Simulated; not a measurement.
**TaC: response to strain**

TaC is deformed so: zz strain of +2 %. What stress and forces result, by LAPW, PAW and all-electron datasets made for the crystal?

Program: an electronic-structure code. Level of theory: DFT LDA, scalar-relativistic. These are calculated values, not measurements.

### 1 Starting point

Symmetry: Fm-3m, No. 225, cubic system. Conventional cell: a = 4.454 Å, b = 4.454 Å, c = 4.454 Å, α = 90.00°, β = 90.00°, γ = 90.00°. Around Ta (site symmetry m-3m) lie 6 C at 2.23 Å. Around C (site symmetry m-3m) lie 6 Ta at 2.23 Å.

Structure file:

```
Ta C
1.0
     0.00000    2.22700    2.22700
     2.22700    0.00000    2.22700
     2.22700    2.22700    0.00000
Ta C
1 1
Direct
  0.00000 0.00000 0.00000
  0.50000 0.50000 0.50000
```

Atoms are numbered in the order of the input: Ta1, C2.

### 2 After the deformation

Space group Fm-3m before, I4/mmm after.

### 3 LAPW, all electrons

The input, input.yaml:

```yaml
crystal:
  lattice:
    - [0.0, 2.227, 2.27154]
    - [2.227, 0.0, 2.27154]
    - [2.227, 2.227, 0.0]
  atoms:
    - { symbol: Ta, position: [0.0, 0.0, 0.0] }
    - { symbol: C, position: [0.5, 0.5, 0.5] }
kpoints:
  mp_grid: { grid: [16, 16, 16] }
  band_path:
    path:
      - [0.0, 0.0, 0.0]
      - [0.0, 0.5, 0.5]
      - [0.25, 0.75, 0.5]
      - [0.0, 0.5, 0.0]
      - [0.0, 0.0, 0.0]
      - [0.5, 0.5, 0.0]
      - [0.3701460977, 0.6298539023, 0.0]
      - [-0.3701460977, 0.3701460977, 0.0]
      - [0.0, 0.0, 0.0]
    npoints: 5
scf:
  occupations: { method: fermi_dirac, width: 0.05 }
hamiltonian:
  xc: lda
  pseudopotentials: { kind: all_electron, lapw: { basis_error: 0.001 } }
output:
  forces: true
  stress: true
  eigenvalues: true
```

Run with:

```
$ dft run input.yaml --threads 1 --pin off --max-ram 3072MiB --backend cpu --events-out ev --progress --plain --runs-dir out
```

Standard output, shortened:

```text
LAPW: plane waves up to 9.294 Å⁻¹, error target 1.0e-3 eV per atom; small_component_spin mean_spin; C in spheres of 0.915 Å, 6 of its electrons in bands, Dirac shells []; Ta in spheres of 1.312 Å, 43 of its electrons in bands, Dirac shells []
[...]
Pseudopotentials: kind: all_electron
Pseudopotential: Ta, LAPW, valence charge 43, Koelling and Harmon's equation, gaussian nucleus
Pseudopotential: C, LAPW, valence charge 6, Koelling and Harmon's equation, gaussian nucleus
Functional definition: SPW92
[...]
Crystal: 2 atoms, lattice volume = 22.532 Å³
Basis set: ecut = 329.13248477058164 eV, 315 PW (Γ), exchange–correlation at level 2
Bands: 30, of which v1, the nominal top of the filled ones, is band 25 counted from 1 (24 counted from 0)
Symmetry: 16 space group operations
Space group: I4/mmm (ITA 139), of the structure as read, at distance tolerance 2.8e-5 Å
k-points: 349 of 4096
[...]
SCF iter   1: F=—  HF=-425351.996496 eV  |F-HF|=—  |Δ(HF+E_count)|=         —  Δρ=1.38e-1  dr2=5.66e0  ethr=1.15e-2  ⟨swp⟩=2.0  Hψ=63278  notcnv=0
[...]
the basis was enlarged: its passes take 121.9 KiB over the memory plan, 1 of 1 planned eigensolver slots
[...]
SCF iter  10: F=-425349.906659 eV  HF=-425349.906659 eV  |F-HF|=3.08e-8  |Δ(HF+E_count)|=   1.01e-7  Δρ=1.10e-5  dr2=2.99e-8  ethr=9.42e-10  ⟨swp⟩=2.6  Hψ=31212  notcnv=0
[...]
NSCF: frozen V_eff on 41 k-points
SCF converged after 10 iterations
Free energy (F): -425349.906659 eV
[...]
E sigma→0 (E₀):  -425349.904686 eV
Entropy (-TS):   -0.003946 eV (-1.973 meV/atom)
Fermi energy:    24.247754 eV
[...]
--- Forces (eV/Å), atoms counted from 1 ---
  atom   1  Ta     0.00000000     0.00000000     0.00000000
  atom   2  C     -0.00000000    -0.00000000     0.00000000
[...]
--- Stress (GPa, compression-positive) ---
      -11.250875       0.000000      -0.000000
        0.000000     -11.250875      -0.000000
       -0.000000      -0.000000     -22.897165
  P = ⅓ Tr σ = -15.1330 GPa (-151.330 kbar)
--- Band table (eV; the first three rows and the last of 349) ---
[...]
```

Run time: 98 s. Hardware: 1 thread of Arm Neoverse V2, shared host; peak memory 0.99 GiB.

In short: pressure -15.13 GPa; no gap.

### 4 PAW with frozen cores

The input, input.yaml:

```yaml
crystal:
  lattice:
    - [0.0, 2.227, 2.27154]
    - [2.227, 0.0, 2.27154]
    - [2.227, 2.227, 0.0]
  atoms:
    - { symbol: Ta, position: [0.0, 0.0, 0.0] }
    - { symbol: C, position: [0.5, 0.5, 0.5] }
kpoints:
  mp_grid: { grid: [16, 16, 16] }
scf:
  occupations: { method: fermi_dirac, width: 0.05 }
hamiltonian:
  xc: lda
  pseudopotentials: { kind: paw }
output:
  forces: true
  stress: true
  eigenvalues: true
  efg: { contact_densities: true }
  write_density: true
  write_potential: true
  elf: true
  volumetric_format: npy
```

Run with:

```
$ dft run input.yaml --threads 1 --pin off --max-ram 3072MiB --backend cpu --events-out ev --progress --plain --runs-dir out
```

Standard output, shortened:

```text
Ta: output.efg is read without spin–orbit coupling, which moves field gradients at and beside such atoms by some per cent and up to a factor of two; PAW files take it under magnetization.noncollinear and magnetization.spin_orbit
[...]
Pseudopotentials: kind: paw
Pseudopotential: Ta, paw, valence charge 13, recommended cutoff 420 eV (normal)
Pseudopotential: C, paw, valence charge 4, recommended cutoff 420 eV (normal)
Functional definition: SPW92
[...]
Crystal: 2 atoms, lattice volume = 22.532 Å³
Basis set: ecut = 420 eV, 443 PW (Γ)
Bands: 13, of which v1, the nominal top of the filled ones, is band 9 counted from 1 (8 counted from 0)
Symmetry: 16 space group operations
Space group: I4/mmm (ITA 139), of the structure as read, at distance tolerance 2.8e-5 Å
k-points: 349 of 4096
[...]
--- Forces (eV/Å), atoms counted from 1 ---
  atom   1  Ta     0.00000000     0.00000000    -0.00000000
  atom   2  C     -0.00000000    -0.00000000    -0.00000000
[...]
--- Stress (GPa, compression-positive) ---
      -11.127944       0.000000      -0.000000
        0.000000     -11.127944      -0.000000
       -0.000000      -0.000000     -22.855480
  P = ⅓ Tr σ = -15.0371 GPa (-150.371 kbar)
--- PAW observables at the nuclei: V_zz in 10²¹ V/m², potentials from the cell's mean, atoms counted from 1 ---
  atom   1  Ta V_zz =    +9.629653   η = 0.0000   by run symmetry: allowed
            electrostatic potential = -14499.918622 V   contact ρ = 8123647.362639 e/Å³
  atom   2  C  V_zz =    +0.356842   η = 0.0000   by run symmetry: allowed
            electrostatic potential = -430.168576 V   contact ρ = 851.979502 e/Å³
--- Band table (eV; the first three rows and the last of 349) ---
  k-point 0: bands = ["-49.4938", "-15.7777", "-15.7587", "-15.7587", "4.7498", "17.7728", "17.9983", "17.9983", "18.7502", "18.8493", "18.8493", "19.7092", "19.9898"]
[...]
```

Wall time 8.2 s (1 thread of Arm Neoverse V2, shared host); peak memory 0.42 GiB.

This run gives: pressure -15.04 GPa; no gap; Vzz Ta1 9.63 (η = 0.00), C2 0.36 (η = 0.00) (10²¹ V/m²).

The fields are shown in the conventional cell of this run's space group, carried over from its grid by interpolation.

Density in a lattice plane of the grid's cell (edges 3.15 and 4.54 Å, at 0.000 of the third edge), which holds Ta and C.

Values in e/Å³, 12 rows by 8 columns:
```
4.41 3.80 1.11 0.27 0.22 0.27 1.11 3.80
2.08 1.35 0.40 0.19 0.17 0.19 0.40 1.35
0.58 0.44 0.26 0.17 0.15 0.17 0.26 0.44
0.85 0.66 0.37 0.21 0.17 0.21 0.37 0.66
1.60 1.28 0.60 0.29 0.22 0.29 0.60 1.28
1.72 1.64 0.76 0.34 0.25 0.34 0.76 1.64
1.60 1.28 0.60 0.29 0.22 0.29 0.60 1.28
0.85 0.66 0.37 0.21 0.17 0.21 0.37 0.66
0.58 0.44 0.26 0.17 0.15 0.17 0.26 0.44
2.08 1.35 0.40 0.19 0.17 0.19 0.40 1.35
4.41 3.80 1.11 0.27 0.22 0.27 1.11 3.80
3.06 4.56 1.74 0.33 0.25 0.33 1.74 4.56
```
Columns run along the first of these edges and rows up along the second, over one cell in 8 and 12 even steps from the bottom left corner. Atoms in the plane (fractional): Ta at (0.00, 0.00), C at (0.00, 0.50).

ELF in the same plane.

Values, 12 rows by 8 columns:
```
0.51 0.73 0.44 0.14 0.25 0.14 0.44 0.73
0.57 0.45 0.16 0.15 0.20 0.15 0.16 0.45
0.29 0.28 0.25 0.20 0.17 0.20 0.25 0.28
0.73 0.71 0.59 0.32 0.20 0.32 0.59 0.71
0.45 0.71 0.75 0.44 0.26 0.44 0.75 0.71
0.00 0.50 0.78 0.49 0.28 0.49 0.78 0.50
0.45 0.71 0.75 0.44 0.26 0.44 0.75 0.71
0.73 0.71 0.59 0.32 0.20 0.32 0.59 0.71
0.29 0.28 0.25 0.20 0.17 0.20 0.25 0.28
0.57 0.45 0.16 0.15 0.20 0.15 0.16 0.45
0.51 0.73 0.44 0.14 0.25 0.14 0.44 0.73
0.00 0.57 0.59 0.15 0.28 0.15 0.59 0.57
```
Columns run along the first of these edges and rows up along the second, over one cell in 8 and 12 even steps from the bottom left corner. Atoms in the plane (fractional): Ta at (0.00, 0.00), C at (0.00, 0.50).

Both are smooth fields of the valence electrons: close to the nuclei they are not physical.

The highest ELF values outside the cores: 0.78 in the shell around C, 0.7 Å from C.

### 5 All-electron PAW on datasets made for the crystal

input.yaml, as its differences from that of step 4:

```diff
@@ -14,3 +14,3 @@
   xc: lda
-  pseudopotentials: { kind: paw }
+  pseudopotentials: { kind: all_electron, datasets: crystal }
 output:
@@ -20,5 +20 @@
   efg: { contact_densities: true }
-  write_density: true
-  write_potential: true
-  elf: true
-  volumetric_format: npy
```

Run with:

```
$ dft run input.yaml --threads 1 --pin off --max-ram 3072MiB --backend cpu --events-out ev --progress --plain --runs-dir out
```

Standard output, shortened:

```text
[...]
band count auto-derived: 22 (N_el = 31.0; filled up to band 16; 20 by the electrons, moments and atoms)
Ta: output.efg is read without spin–orbit coupling, which moves field gradients at and beside such atoms by some per cent and up to a factor of two; PAW files take it under magnetization.noncollinear and magnetization.spin_orbit
[...]
Pseudopotentials: kind: all_electron
Pseudopotential: Ta, paw, valence charge 27, recommended cutoff 460 eV (normal), Koelling and Harmon's equation, gaussian nucleus
Pseudopotential: C, paw, valence charge 4, recommended cutoff 460 eV (normal), Koelling and Harmon's equation, gaussian nucleus
Functional definition: SPW92
[...]
Crystal: 2 atoms, lattice volume = 22.532 Å³
Basis set: ecut = 460 eV, 531 PW (Γ)
Bands: 22, of which v1, the nominal top of the filled ones, is band 16 counted from 1 (15 counted from 0)
Symmetry: 16 space group operations
[...]
  atom   1  Ta     0.00000000     0.00000000     0.00000000
  atom   2  C     -0.00000000     0.00000000     0.00000000
[...]
--- Stress (GPa, compression-positive) ---
      -11.255582       0.000000      -0.000000
        0.000000     -11.255582      -0.000000
       -0.000000      -0.000000     -22.899076
  P = ⅓ Tr σ = -15.1367 GPa (-151.367 kbar)
--- PAW observables at the nuclei: V_zz in 10²¹ V/m², potentials from the cell's mean, atoms counted from 1 ---
  atom   1  Ta V_zz =    +9.180273   η = 0.0000   by run symmetry: allowed
            electrostatic potential = -14493.887626 V   contact ρ = 8119514.991485 e/Å³
  atom   2  C  V_zz =    +0.354933   η = 0.0000   by run symmetry: allowed
            electrostatic potential = -428.117655 V   contact ρ = 852.126785 e/Å³
--- Band table (eV; the first three rows and the last of 349) ---
  k-point 0: bands = ["-44.4798", "-10.7687", "-10.7508", "-10.7508", "3.6787", "3.6835", "3.6873", "3.6873", "3.7284", "3.7298", "3.7298", "9.7641", "22.7856", "23.0116", "23.0116", "23.7703", "23.8695", "23.8695", "24.7204", "25.0001"]
[...]
```

It took 60 s on 1 thread of Arm Neoverse V2, shared host; peak memory 1.1 GiB.

Result: pressure -15.14 GPa; no gap; Vzz Ta1 9.18 (η = 0.00), C2 0.35 (η = 0.00) (10²¹ V/m²).

### 6 Stress and forces compared

Stress (GPa, compression positive):

```
          method      xx      yy      zz    yz    xz    xy
            LAPW  -11.25  -11.25  -22.90  0.00  0.00  0.00
             PAW  -11.13  -11.13  -22.86  0.00  0.00  0.00
crystal datasets  -11.26  -11.26  -22.90  0.00  0.00  0.00
```

| method | pressure (GPa) | Vzz Ta1 (10²¹ V/m²) | Vzz C2 (10²¹ V/m²) | SCF cycles, all passes |
| --- | --- | --- | --- | --- |
| LAPW | -15.13 | – | – | 10 |
| PAW | -15.04 | 9.63 | 0.36 | 6 |
| crystal datasets | -15.14 | 9.18 | 0.35 | 10 |

### 7 What came out

| quantity | value |
| --- | --- |
| pressure | LAPW -15.13, PAW -15.04, crystal datasets -15.14 GPa |
| largest shear or deviatoric stress (LAPW) | 7.76 GPa |

**Reading.** The largest part of the stress beyond the pressure is 7.76 GPa in size, in the zz component; the atoms are carried along and not relaxed. No run of the undeformed cell stands beside it, so the pressure holds what the given cell had before the change. PAW: stress within 0.12 GPa of LAPW. Crystal datasets: stress within 0.01 GPa of LAPW. Spin-orbit coupling is left out, though the cell holds Ta; in elements this heavy it can shift bands and gaps by tenths of an eV.
